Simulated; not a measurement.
# C3H11AlClN: one molecule under many settings

How do the results and run time of C3H11AlClN respond when the settings are drawn wide?

Computed with an electronic-structure code, Gaussian basis. Level: the settings change from run to run.

1 further run of the same task is left out (it didn't finish). Runs told in other sessions of the task aren't counted.

## 1. The geometry

The geometry comes from an earlier relaxation with PBE0-D4 in a triple-zeta def2 set; it is a stationary point, not always the lowest conformer.

SMILES `C[NH2+][Al-]([CH3])([CH3])[Cl]`, 17 atoms, charge 0, spin multiplicity 1.

Atoms are counted from 1 here; the program's logs count them from 0.

Bond lengths: C1–N2 1.470 Å, C1–H7 1.092 Å, C1–H8 1.089 Å, C1–H9 1.089 Å, N2–Al3 2.040 Å, N2–H10 1.016 Å, N2–H11 1.016 Å, Al3–C4 1.963 Å, Al3–C5 1.963 Å, Al3–Cl6 2.167 Å, C4–H12 1.095 Å, C4–H13 1.095 Å, C4–H14 1.096 Å, C5–H15 1.095 Å, C5–H16 1.096 Å, C5–H17 1.095 Å. Angles: N2–C1–H7 112.2°, N2–C1–H8 108.9°, N2–C1–H9 108.9°, H7–C1–H8 109.2°, H7–C1–H9 109.2°, H8–C1–H9 108.3°, C1–N2–Al3 116.1°, C1–N2–H10 110.8°, C1–N2–H11 110.8°, Al3–N2–H10 106.5°, Al3–N2–H11 106.4°, H10–N2–H11 105.6°, N2–Al3–C4 103.4°, N2–Al3–C5 103.4°, N2–Al3–Cl6 94.8°, C4–Al3–C5 121.3°, C4–Al3–Cl6 114.3°, C5–Al3–Cl6 114.3° and more.

## 2. r2SCAN0/def2-mTZVPP

Set apart from the defaults: charge +1, multiplicity 2, density fitting with cc-pVTZ-jkfit, a grid of angular degree 47, the search for lower states set to light.

in.yaml

```yaml
crystal:
  periodic: [false, false, false]
  atoms:
    - {symbol: C, position_ang: [-0.261355, -1.681672, -1.080866]}
    - {symbol: N, position_ang: [0.331371, -0.357458, -1.315933]}
    - {symbol: Al, position_ang: [0.273675, 0.943995, 0.253412]}
    - {symbol: C, position_ang: [1.379223, 0.064190, 1.616072]}
    - {symbol: C, position_ang: [-1.647158, 1.236738, 0.532391]}
    - {symbol: Cl, position_ang: [1.274478, 2.549196, -0.804616]}
    - {symbol: H, position_ang: [-0.196289, -2.325605, -1.959954]}
    - {symbol: H, position_ang: [-1.307873, -1.556053, -0.805316]}
    - {symbol: H, position_ang: [0.256623, -2.157503, -0.248897]}
    - {symbol: H, position_ang: [-0.126377, 0.109447, -2.094015]}
    - {symbol: H, position_ang: [1.308186, -0.441999, -1.583590]}
    - {symbol: H, position_ang: [1.557969, 0.740441, 2.458432]}
    - {symbol: H, position_ang: [2.365983, -0.223931, 1.237871]}
    - {symbol: H, position_ang: [0.907626, -0.832734, 2.032834]}
    - {symbol: H, position_ang: [-2.166306, 1.535560, -0.384621]}
    - {symbol: H, position_ang: [-2.158740, 0.353970, 0.931880]}
    - {symbol: H, position_ang: [-1.810134, 2.043018, 1.255017]}
basis:
  gaussian: {orbitals: def2-mTZVPP, fitting: {mean_field: cc-pVTZ-jkfit}, final_grid: {core_spheres: 20, valence_spheres: 16, degree: 47}}
total_charge: 1
magnetization: {spin_polarized: true, initial_magnetization: 1}
hamiltonian: {xc: {name: r2SCAN0}}
scf: {lower_state_search: light}
```

On the command line:

```bash
$ dft run in.yaml --threads 4 --pin off --events-out ev --progress --plain --max-ram 11315MiB
```

Output:

```text
Functional definition: r2SCAN0
  name "r2SCAN0"
  cite "Bursch, Neugebauer, Ehlert & Grimme, J. Chem. Phys. 156, 134105 (2022) doi:10.1063/5.0086040"
  cite "Furness, Kaplan, Ning, Perdew & Sun, J. Phys. Chem. Lett. 11, 8208 (2020) doi:10.1021/acs.jpclett.0c02405"
  cite "Furness, Kaplan, Ning, Perdew & Sun, J. Phys. Chem. Lett. 11, 9248 (2020) doi:10.1021/acs.jpclett.0c03077"
  parent r2scan
  parameter a = 0.25
  parameter k0 = 0.174
  parameter k1 = 0.065
  parameter a1 = 4.9479
  exchange = (1 - a)*r2scan_x(k0 = k0, k1 = k1, a1 = a1) + a*exact_x
  correlation = r2scan_c
888 factors; integrals over basis functions are off by at most 1.9e-1 eV
mean field evaluation 1: about -23871.9609 eV, gradient 6.5e1 eV
mean field evaluation 2: about -23858.8879 eV, gradient 7.9e1 eV
mean field evaluation 4: about -23890.6668 eV, gradient 1.3e1 eV
mean field evaluation 8: about -23891.6356 eV, gradient 3.7e-1 eV
mean field evaluation 16: about -23891.6421 eV, gradient 1.1e-3 eV
mean field -23891.64213190 eV, -878.0016540107 hartree, gradient 1.0e-5 eV, S^2 0.764224; 2 other end points of the search recorded, 0 dependent functions left out
reference -23891.64214278 eV, -878.0016544103 hartree; 33, 32 occupied and 152, 153 virtual orbitals, 888 factors
Total energy: -23891.64214278 eV, -878.0016544103 hartree
```

It took 4.2 s on 4 threads of AMD EPYC 9R45, shared host; peak memory 0.71 GiB.

⟨S²⟩ 0.764.

## 3. wB97X/6-31G*

Changes to in.yaml since step 2:

```diff
@@ -21,6 +21,4 @@
 basis:
-  gaussian: {orbitals: def2-mTZVPP, fitting: {mean_field: cc-pVTZ-jkfit}, final_grid: {core_spheres: 20, valence_spheres: 16, degree: 47}}
-total_charge: 1
-magnetization: {spin_polarized: true, initial_magnetization: 1}
-hamiltonian: {xc: {name: r2SCAN0}}
-scf: {lower_state_search: light}
+  gaussian: {orbitals: "6-31G*"}
+hamiltonian: {xc: {name: wB97X}}
+output: {forces: true}
```

Launched as before.

Output, cut to the lines that bear on the results:

```text
Functional definition: wB97X
  name "wB97X"
  cite "Chai & Head-Gordon, J. Chem. Phys. 128, 084106 (2008) doi:10.1063/1.2834918"
  cite "Becke, J. Chem. Phys. 107, 8554 (1997) doi:10.1063/1.475007"
[...]
  # The coefficients of nought are those of the uniform gas.
[...]
      + exact_x_lr(omega)
[...]
      + integral(e_c_pw_opposite_spin*poly(b97_u_opposite, 1, cos1, cos2, cos3, cos4))
1248 factors; integrals over basis functions are off by at most 7.4e-4 eV
357 factors; integrals over basis functions are off by at most 3.8e-6 eV
[...]
mean field -23901.31149520 eV, -878.3569965579 hartree, gradient 3.1e-5 eV, S^2 0.000000; 0 other end points of the search recorded, 0 dependent functions left out
[...]
reference -23901.31146148 eV, -878.3569953186 hartree; 33, 33 occupied and 87, 87 virtual orbitals, 1248 factors
Total energy: -23901.31146148 eV, -878.3569953186 hartree
[...]
Atom 7 at    -1.307873    -1.556053    -0.805316 Å, force    -0.099246     0.033990     0.022293 eV/Å
Atom 8 at     0.256623    -2.157503    -0.248897 Å, force     0.064567    -0.029111     0.080611 eV/Å
Atom 9 at    -0.126377     0.109447    -2.094015 Å, force    -0.070933     0.041314    -0.140430 eV/Å
Atom 10 at     1.308186    -0.441999    -1.583590 Å, force     0.143621    -0.041473    -0.064276 eV/Å
Atom 11 at     1.557969     0.740441     2.458432 Å, force     0.026317     0.034754     0.074879 eV/Å
Atom 12 at     2.365983    -0.223931     1.237871 Å, force     0.092387    -0.041019    -0.004185 eV/Å
Atom 13 at     0.907626    -0.832734     2.032834 Å, force    -0.025673    -0.084748     0.045454 eV/Å
Atom 14 at    -2.166306     1.535560    -0.384621 Å, force    -0.074711     0.024006    -0.063930 eV/Å
Atom 15 at    -2.158740     0.353970     0.931880 Å, force    -0.062387    -0.070613     0.032052 eV/Å
Atom 16 at    -1.810134     2.043018     1.255017 Å, force    -0.035640     0.058758     0.052689 eV/Å
Dipole moment:    -0.258969    -1.158782    -0.530134 e Å
```

It took 2.1 s on 4 threads of AMD EPYC 9R45, shared host; peak memory 0.43 GiB.

Largest force 0.270 eV/Å, dipole 6.25 D.

## 4. CAM-B3LYP/def2-TZVP

Set apart from the defaults: atoms shaken by 0.03 Å.

in.yaml

```yaml
crystal:
  periodic: [false, false, false]
  atoms:
    - {symbol: C, position_ang: [-0.253612, -1.699889, -1.122901]}
    - {symbol: N, position_ang: [0.348210, -0.360094, -1.294130]}
    - {symbol: Al, position_ang: [0.285765, 0.974082, 0.216719]}
    - {symbol: C, position_ang: [1.391020, 0.061172, 1.619048]}
    - {symbol: C, position_ang: [-1.581804, 1.234853, 0.547791]}
    - {symbol: Cl, position_ang: [1.208104, 2.544426, -0.821655]}
    - {symbol: H, position_ang: [-0.185994, -2.309648, -1.905092]}
    - {symbol: H, position_ang: [-1.284067, -1.571123, -0.795580]}
    - {symbol: H, position_ang: [0.251239, -2.176439, -0.256488]}
    - {symbol: H, position_ang: [-0.138252, 0.065461, -2.097892]}
    - {symbol: H, position_ang: [1.321823, -0.499806, -1.542401]}
    - {symbol: H, position_ang: [1.522247, 0.736076, 2.474149]}
    - {symbol: H, position_ang: [2.410845, -0.248779, 1.194360]}
    - {symbol: H, position_ang: [0.952621, -0.855933, 2.029954]}
    - {symbol: H, position_ang: [-2.169491, 1.558235, -0.424557]}
    - {symbol: H, position_ang: [-2.118313, 0.383698, 0.899934]}
    - {symbol: H, position_ang: [-1.869989, 2.093970, 1.243842]}
basis:
  gaussian: {orbitals: def2-TZVP}
hamiltonian: {xc: {name: CAM-B3LYP}}
```

Launched as before.

Output, cut to the lines that bear on the results:

```text
Functional definition: CAM-B3LYP
  name "CAM-B3LYP"
  cite "Yanai, Tew & Handy, Chem. Phys. Lett. 393, 51 (2004) doi:10.1016/j.cplett.2004.06.011"
  cite "Iikura, Tsuneda, Yanai & Hirao, J. Chem. Phys. 115, 3540 (2001) doi:10.1063/1.1383587"
  cite "Becke, Phys. Rev. A 38, 3098 (1988) doi:10.1103/PhysRevA.38.3098"
  cite "Lee, Yang & Parr, Phys. Rev. B 37, 785 (1988) doi:10.1103/PhysRevB.37.785"
  cite "Vosko, Wilk & Nusair, Can. J. Phys. 58, 1200 (1980) doi:10.1139/p80-159"
[...]
  # Exact exchange under (alpha + beta erf(omega r))/r, Becke's under what is left of 1/r.
[...]
1701 factors; their error is unknown
503 factors; integrals over basis functions are off by at most 1.4e-5 eV
[...]
mean field -23903.46375611 eV, -878.4360906874 hartree, gradient 7.1e-5 eV, S^2 0.000000; 0 other end points of the search recorded, 0 dependent functions left out
reference -23903.46392003 eV, -878.4360967113 hartree; 33, 33 occupied and 231, 231 virtual orbitals, 1701 factors
Total energy: -23903.46392003 eV, -878.4360967113 hartree
```

It took 1.8 s on 4 threads of AMD EPYC 9R45, shared host; peak memory 0.79 GiB.

## 5. PBE0/aug-cc-pVDZ

Options: multiplicity 3, atoms shaken by 0.15 Å, finite nuclei, relativity set to none, high accuracy.

in.yaml

```yaml
crystal:
  periodic: [false, false, false]
  atoms:
    - {symbol: C, position_ang: [-0.288456, -1.504419, -0.924932]}
    - {symbol: N, position_ang: [0.335840, -0.327727, -1.445548]}
    - {symbol: Al, position_ang: [0.457862, 0.797350, 0.063776]}
    - {symbol: C, position_ang: [1.587632, -0.011758, 1.387062]}
    - {symbol: C, position_ang: [-1.610487, 1.328805, 0.626846]}
    - {symbol: Cl, position_ang: [1.344000, 2.638951, -0.907619]}
    - {symbol: H, position_ang: [-0.018246, -2.087178, -1.629700]}
    - {symbol: H, position_ang: [-1.499560, -1.521944, -0.596317]}
    - {symbol: H, position_ang: [0.233806, -2.062826, -0.374715]}
    - {symbol: H, position_ang: [-0.260514, -0.043826, -2.197483]}
    - {symbol: H, position_ang: [1.580214, -0.498288, -1.410423]}
    - {symbol: H, position_ang: [1.459649, 0.714953, 2.431084]}
    - {symbol: H, position_ang: [2.428747, -0.404920, 1.206032]}
    - {symbol: H, position_ang: [0.683784, -1.021962, 2.163677]}
    - {symbol: H, position_ang: [-1.997866, 1.697827, -0.380244]}
    - {symbol: H, position_ang: [-2.219983, 0.284426, 0.890148]}
    - {symbol: H, position_ang: [-1.477794, 1.723479, 1.331210]}
basis:
  gaussian: {orbitals: aug-cc-pVDZ, nuclear_model: gaussian}
magnetization: {spin_polarized: true, initial_magnetization: 2}
hamiltonian: {xc: {name: PBE0}, pseudopotentials: {relativity: none}}
accuracy: high
```

Launched as before.

Output, cut to the lines that bear on the results:

```text
Functional definition: PBE0
  name "PBE0"
  cite "Adamo & Barone, J. Chem. Phys. 110, 6158 (1999) doi:10.1063/1.478522"
  cite "Perdew, Burke & Ernzerhof, Phys. Rev. Lett. 77, 3865 (1996) doi:10.1103/PhysRevLett.77.3865"
  parent pbe
[...]
4838 factors; integrals over basis functions are off by at most 4.0e-9 eV
[...]
mean field -23877.20178755 eV, -877.4709811436 hartree, gradient 9.8e-8 eV, S^2 2.008756; 6 other end points of the search recorded, 0 dependent functions left out
reference -23877.20179306 eV, -877.4709813463 hartree; 34, 32 occupied and 211, 213 virtual orbitals, 4838 factors
Total energy: -23877.20179306 eV, -877.4709813463 hartree
```

Run time: 21 s. Hardware: 4 threads of AMD EPYC 9R45, shared host; peak memory 2.7 GiB.

⟨S²⟩ 2.009.

(Continued in part 2 of 2.)
